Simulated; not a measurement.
**SrLiH3 (Pm-3m): scan of the energy under strain, by script**

What does a strain cost in SrLiH3 (Pm-3m)? Aim: a scan of the energy under strain, for SrLiH3 (Pm-3m), run from a script.

Computed with the Python package of the program. Level of theory: DFT r2SCAN, plane waves, PAW.

## (1) Starting point

It takes space group Pm-3m (No. 221, cubic). The conventional cell has a = 4.631 Å, b = 4.631 Å, c = 4.631 Å, α = 90.00°, β = 90.00°, γ = 90.00°. Li (site symmetry m-3m) has 12 H at 3.27 Å as nearest neighbours. Around Sr (site symmetry m-3m) lie 6 H at 2.32 Å. H (site symmetry 4/mmm) is surrounded by 2 Sr at 2.32 Å and 4 Li at 3.27 Å.

No structure file is read: the coordinates are typed or built in the script.

## (2) Script

strain_srlih3.py

```python
import warnings

import dft
import numpy as np

vectors0 = np.array([
    [4.630791, 0.0, 0.0],
    [0.0, 4.630791, 0.0],
    [0.0, 0.0, 4.630791],
])
sites = [
    ("Li", (0.0, 0.0, 0.0)),
    ("Sr", (0.5, 0.5, 0.5)),
    ("H", (0.0, 0.5, 0.5)),
    ("H", (0.5, 0.0, 0.5)),
    ("H", (0.5, 0.5, 0.0)),
]


def build(cell):
    crystal = dft.Crystal(lattice=dft.Lattice.of(cell))
    for symbol, position in sites:
        crystal = crystal.atom(symbol, position)
    return crystal

warnings.simplefilter("ignore", dft.DeckWarning)

values = np.linspace(-0.05, 0.05, 5)
energies = []
for d in values:
    strain = np.diag([d, d, (1 + d) ** -2 - 1])
    cell = vectors0 @ (np.eye(3) + strain)
    setup = (
        build(cell).calculation()
        .scf(max_iterations=80)
        .functional("r2scan")
        .eigensolver("auto", full_accuracy=True)
        .occupations("gaussian", width=0.02)
        .basis(520)
        .kpoints(4, 4, 4)
        .stress()
    )
    data = setup.run().report
    energies.append(data["free_energy_ev"] / len(sites))
    s = data["stress_gpa"]
    print(f"d = {d:+.4f}  stress xx yy zz xy (GPa, compression positive): {s[0][0]:8.3f} {s[1][1]:8.3f} {s[2][2]:8.3f} {s[0][1]:8.3f}")
energies = np.array(energies)

for value, e in zip(values, energies):
    print(f"strain {value:7.3f}   E - Emin = {1000 * (e - energies.min()):9.3f} meV/atom")
np.savetxt("strain.csv", np.column_stack([values, energies]), fmt="%.6f", delimiter=",", header="strain,energy_eV_per_atom")
curvature = 2 * np.polyfit(values, energies, 3)[1]
volume = abs(np.linalg.det(vectors0)) / len(sites)
print(f"d2E/dd2 over the volume: {curvature / volume * 160.21766:.1f} GPa")
```

## (3) The input behind the calls

The package turns the script's settings into the engine's input (first run):

```yaml
crystal:
  lattice:
    - [4.39925145, 0.0, 0.0]
    - [0.0, 4.39925145, 0.0]
    - [0.0, 0.0, 5.131070360110804]
  atoms:
    - { symbol: Li, position: [0.0, 0.0, 0.0] }
    - { symbol: Sr, position: [0.5, 0.5, 0.5] }
    - { symbol: H, position: [0.0, 0.5, 0.5] }
    - { symbol: H, position: [0.5, 0.0, 0.5] }
    - { symbol: H, position: [0.5, 0.5, 0.0] }
basis:
  ecutwfc: 520.0
kpoints:
  mp_grid:
    grid: [4, 4, 4]
hamiltonian:
  xc: r2scan
scf:
  max_iter: 80
  occupations:
    method: gaussian
    width: 0.02
  eigensolver:
    kind: auto
    full_accuracy: true
output:
  stress: true
```

## (4) The run

Run with:

```
python strain_srlih3.py
```

Standard output:

```text
d = -0.0500  stress xx yy zz xy (GPa, compression positive):    3.163    3.163   -2.921    0.000
d = -0.0250  stress xx yy zz xy (GPa, compression positive):    1.638    1.638   -1.625    0.000
d = +0.0000  stress xx yy zz xy (GPa, compression positive):    0.356    0.356    0.356   -0.000
d = +0.0250  stress xx yy zz xy (GPa, compression positive):   -0.757   -0.757    3.171    0.000
d = +0.0500  stress xx yy zz xy (GPa, compression positive):   -1.766   -1.766    6.976    0.000
strain  -0.050   E - Emin =    40.884 meV/atom
strain  -0.025   E - Emin =    10.574 meV/atom
strain   0.000   E - Emin =     0.000 meV/atom
strain   0.025   E - Emin =    11.577 meV/atom
strain   0.050   E - Emin =    48.876 meV/atom
d2E/dd2 over the volume: 290.2 GPa
```

It took 63 s on 1 thread of Arm Neoverse N1, shared host; peak memory 0.66 GiB.

strain.csv, as written:

```csv
# strain,energy_eV_per_atom
-0.050000,-761.685878
-0.025000,-761.716188
0.000000,-761.726762
0.025000,-761.715185
0.050000,-761.677886
```

## (5) What changed from run to run

The engine's inputs for some of the other runs:

Run 2, against run 1:

```diff
@@ -3,3 +3,3 @@
-    - [4.39925145, 0.0, 0.0]
-    - [0.0, 4.39925145, 0.0]
-    - [0.0, 0.0, 5.131070360110804]
+    - [4.515021225, 0.0, 0.0]
+    - [0.0, 4.515021225, 0.0]
+    - [0.0, 0.0, 4.871312031558186]
```

Run 4, against run 1:

```diff
@@ -3,3 +3,3 @@
-    - [4.39925145, 0.0, 0.0]
-    - [0.0, 4.39925145, 0.0]
-    - [0.0, 0.0, 5.131070360110804]
+    - [4.746560775, 0.0, 0.0]
+    - [0.0, 4.746560775, 0.0]
+    - [0.0, 0.0, 4.407653539559787]
```

Run 5, against run 1:

```diff
@@ -3,3 +3,3 @@
-    - [4.39925145, 0.0, 0.0]
-    - [0.0, 4.39925145, 0.0]
-    - [0.0, 0.0, 5.131070360110804]
+    - [4.86233055, 0.0, 0.0]
+    - [0.0, 4.86233055, 0.0]
+    - [0.0, 0.0, 4.200263945578231]
```

## (6) The engine's runs

One row for each of the 5 runs:

```csv
run,strain,energy from run 3 (meV/atom),pressure (GPa),SCF cycles,CPU time (s)
1,-0.050,40.88,1.13,6,14
2,-0.025,10.57,0.55,6,13
3,0.000,0.00,0.36,6,7.6
4,0.025,11.58,0.55,6,13
5,0.050,48.88,1.15,6,12
```

## (7) Results

```
                  quantity           value
curvature under the strain       290.2 GPa
             runs compared               5
           range of energy  48.88 meV/atom
      lowest point, strain           0.000
```

In words: Against the unstrained cell the energy per atom changes by +40.88 meV at one end of the scan and +48.88 meV at the other, and its second derivative over the volume is 290.2 GPa. The curvature belongs to this strain pattern and to the cell's stress; it equals a single elastic constant only for simple patterns. This cell is a computed structure, which may not be the phase found in nature. The ions keep their fractional positions (clamped ions).
